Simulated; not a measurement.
# Li (P6_3/mmc): scan of the energy under strain in Python

What does a strain cost in Li (P6_3/mmc)? The task is a scan of the energy under strain, for Li (P6_3/mmc).

Computed with the Python package of the program. Level of theory: DFT r2SCAN, plane waves, PAW.

## 1. The system

Symmetry: P6_3/mmc, No. 194, hexagonal system. The conventional cell has a = 3.034 Å, b = 3.034 Å, c = 10.216 Å, α = 90.00°, β = 90.00°, γ = 120.00°. Around Li (site symmetry -3m) lie 12 Li at 3.03 to 3.10 Å. Around Li (site symmetry -6m2) lie 12 Li at 3.03 to 3.10 Å.

The script holds or builds the structure itself.

## 2. Script

Contents of run_strain.py:

```python
"""A biaxial strain scan of Li."""

import dft as az
import matplotlib.pyplot as plt
import numpy as np

vectors0 = np.array([
    [3.03439, 0.0, 0.0],
    [-1.51719, 2.62786, 0.0],
    [0.0, 0.0, 10.21621],
])
sites = [
    ("Li", [0.0, 0.0, 0.0]),
    ("Li", [1 / 3, 2 / 3, 0.25]),
    ("Li", [0.0, 0.0, 0.5]),
    ("Li", [2 / 3, 1 / 3, 0.75]),
]


def crystal_on(cell):
    crystal = az.Crystal(lattice=az.Lattice.of(cell))
    for symbol, position in sites:
        crystal = crystal.atom(symbol, position)
    return crystal

# clamped ions: the fractional positions stay as typed
values = np.linspace(-0.03, 0.03, 7)
energies = []
for d in values:
    strain = np.diag([d, d, 0])
    cell = vectors0 @ (np.eye(3) + strain)
    base = (
        crystal_on(cell).calculation()
        .occupations("Fermi-Dirac", width=0.15)
        .scf(tolerance=1e-08)
        .pseudopotentials("paw")
        .functional(az.Functional.R2SCAN)
        .basis(520)
        .kpoints(13, 13, 4)
    )
    summary = base.run().report
    energies.append(summary["free_energy_ev"] / len(sites))
    print(f"d = {d:+.4f}  F = {energies[-1]:.5f} eV/atom")
energies = np.array(energies)

for value, e in zip(values, energies):
    print(f"strain {value:7.3f}   E - Emin = {1000 * (e - energies.min()):9.3f} meV/atom")
plt.figure(figsize=(4.5, 3))
plt.plot(values, 1000 * (energies - energies.min()), "o-")
plt.xlabel("strain")
plt.ylabel("meV/atom")
plt.tight_layout()
plt.savefig("strain.png", dpi=100)
curvature = 2 * np.polyfit(values, energies, 3)[1]
volume = abs(np.linalg.det(vectors0)) / len(sites)
print(f"d2E/dd2 over the volume: {curvature / volume * 160.21766:.1f} GPa")
```

## 3. The calls as engine input

The engine receives this input (first run):

```yaml
crystal:
  lattice:
    - [2.9433583, 0.0, 0.0]
    - [-1.4716743, 2.5490242, 0.0]
    - [0.0, 0.0, 10.21621]
  atoms:
    - { symbol: Li, position: [0.0, 0.0, 0.0] }
    - { symbol: Li, position: [0.3333333333333333, 0.6666666666666666, 0.25] }
    - { symbol: Li, position: [0.0, 0.0, 0.5] }
    - { symbol: Li, position: [0.6666666666666666, 0.3333333333333333, 0.75] }
basis:
  ecutwfc: 520.0
kpoints:
  mp_grid:
    grid: [13, 13, 4]
hamiltonian:
  xc: r2scan
  pseudopotentials:
    kind: paw
scf:
  convergence:
    dr2_threshold: 1.0e-08
  occupations:
    method: fermi_dirac
    width: 0.15
```

## 4. Launch

The run is started by

```sh
> python run_strain.py
```

Log:

```text
DeckWarning: crystal.lattice misses the space group found at crystal.symmetry.tolerance 1.0e-5 in a digit that the deck types, which is why this is a warning: making the lattice exact moves one of its numbers by a whole unit of that number's last typed decimal, or more. The operation that it misses by the most changes [...]
d = -0.0300  F = -205.13983 eV/atom
d = -0.0200  F = -205.14406 eV/atom
d = -0.0100  F = -205.14720 eV/atom
d = +0.0000  F = -205.14934 eV/atom
d = +0.0100  F = -205.15054 eV/atom
d = +0.0200  F = -205.15086 eV/atom
d = +0.0300  F = -205.15036 eV/atom
strain  -0.030   E - Emin =    11.035 meV/atom
strain  -0.020   E - Emin =     6.803 meV/atom
strain  -0.010   E - Emin =     3.657 meV/atom
strain   0.000   E - Emin =     1.519 meV/atom
strain   0.010   E - Emin =     0.321 meV/atom
strain   0.020   E - Emin =     0.000 meV/atom
strain   0.030   E - Emin =     0.499 meV/atom
d2E/dd2 over the volume: 74.3 GPa
```

(Warnings from the package without file and line, shortened, repeats left out.)

Wall time 35 s (1 thread of AMD EPYC 7R13 (Zen 3), shared host); peak memory 0.48 GiB.

## 5. What changed from run to run

The engine's inputs for some of the other runs:

Run 2, against run 1:

```diff
@@ -3,2 +3,2 @@
-    - [2.9433583, 0.0, 0.0]
-    - [-1.4716743, 2.5490242, 0.0]
+    - [2.9737022, 0.0, 0.0]
+    - [-1.4868462, 2.5753028000000002, 0.0]
```

Run 4, against run 1:

```diff
@@ -3,2 +3,2 @@
-    - [2.9433583, 0.0, 0.0]
-    - [-1.4716743, 2.5490242, 0.0]
+    - [3.03439, 0.0, 0.0]
+    - [-1.51719, 2.62786, 0.0]
```

Run 5, against run 1:

```diff
@@ -3,2 +3,2 @@
-    - [2.9433583, 0.0, 0.0]
-    - [-1.4716743, 2.5490242, 0.0]
+    - [3.0647339000000002, 0.0, 0.0]
+    - [-1.5323619, 2.6541386, 0.0]
```

Lines on the test bed's own set-up are left out of the output.

## 6. The runs side by side

One row for each of the 7 runs:

| run | strain | energy from run 6 (meV/atom) | SCF cycles | CPU time (s) |
| --- | --- | --- | --- | --- |
| 1 | -0.030 | 11.03 | 6 | 4.5 |
| 2 | -0.020 | 6.80 | 6 | 4.3 |
| 3 | -0.010 | 3.66 | 6 | 4.7 |
| 4 | 0.000 | 1.52 | 6 | 4.5 |
| 5 | 0.010 | 0.32 | 6 | 4.6 |
| 6 | 0.020 | 0.00 | 6 | 4.8 |
| 7 | 0.030 | 0.50 | 6 | 4.8 |

Energies are free energies F = E - TS of the smeared occupations. 

## 7. What came out

| quantity | value |
| --- | --- |
| curvature under the strain | 74.3 GPa |
| runs compared | 7 |
| range of energy | 11.03 meV/atom |
| lowest point, strain | 0.020 |

In words: Against the unstrained cell the energy per atom changes by +9.52 meV at one end of the scan and -1.02 meV at the other, and its second derivative over the volume is 74.3 GPa. Caveats:
- The smearing is wide enough that free energy and stress hold a thermal part of the electrons.
- The curvature belongs to this strain pattern and to the cell's stress; it equals a single elastic constant only for simple patterns.
- In a metal a curvature from energy changes of a few meV or less hangs on mesh and smearing, in size and even in sign.
- This isn't the structure that Li takes at ambient conditions.
- The ions keep their fractional positions (clamped ions). Whether this is the phase that is stable at ambient conditions was not tested.
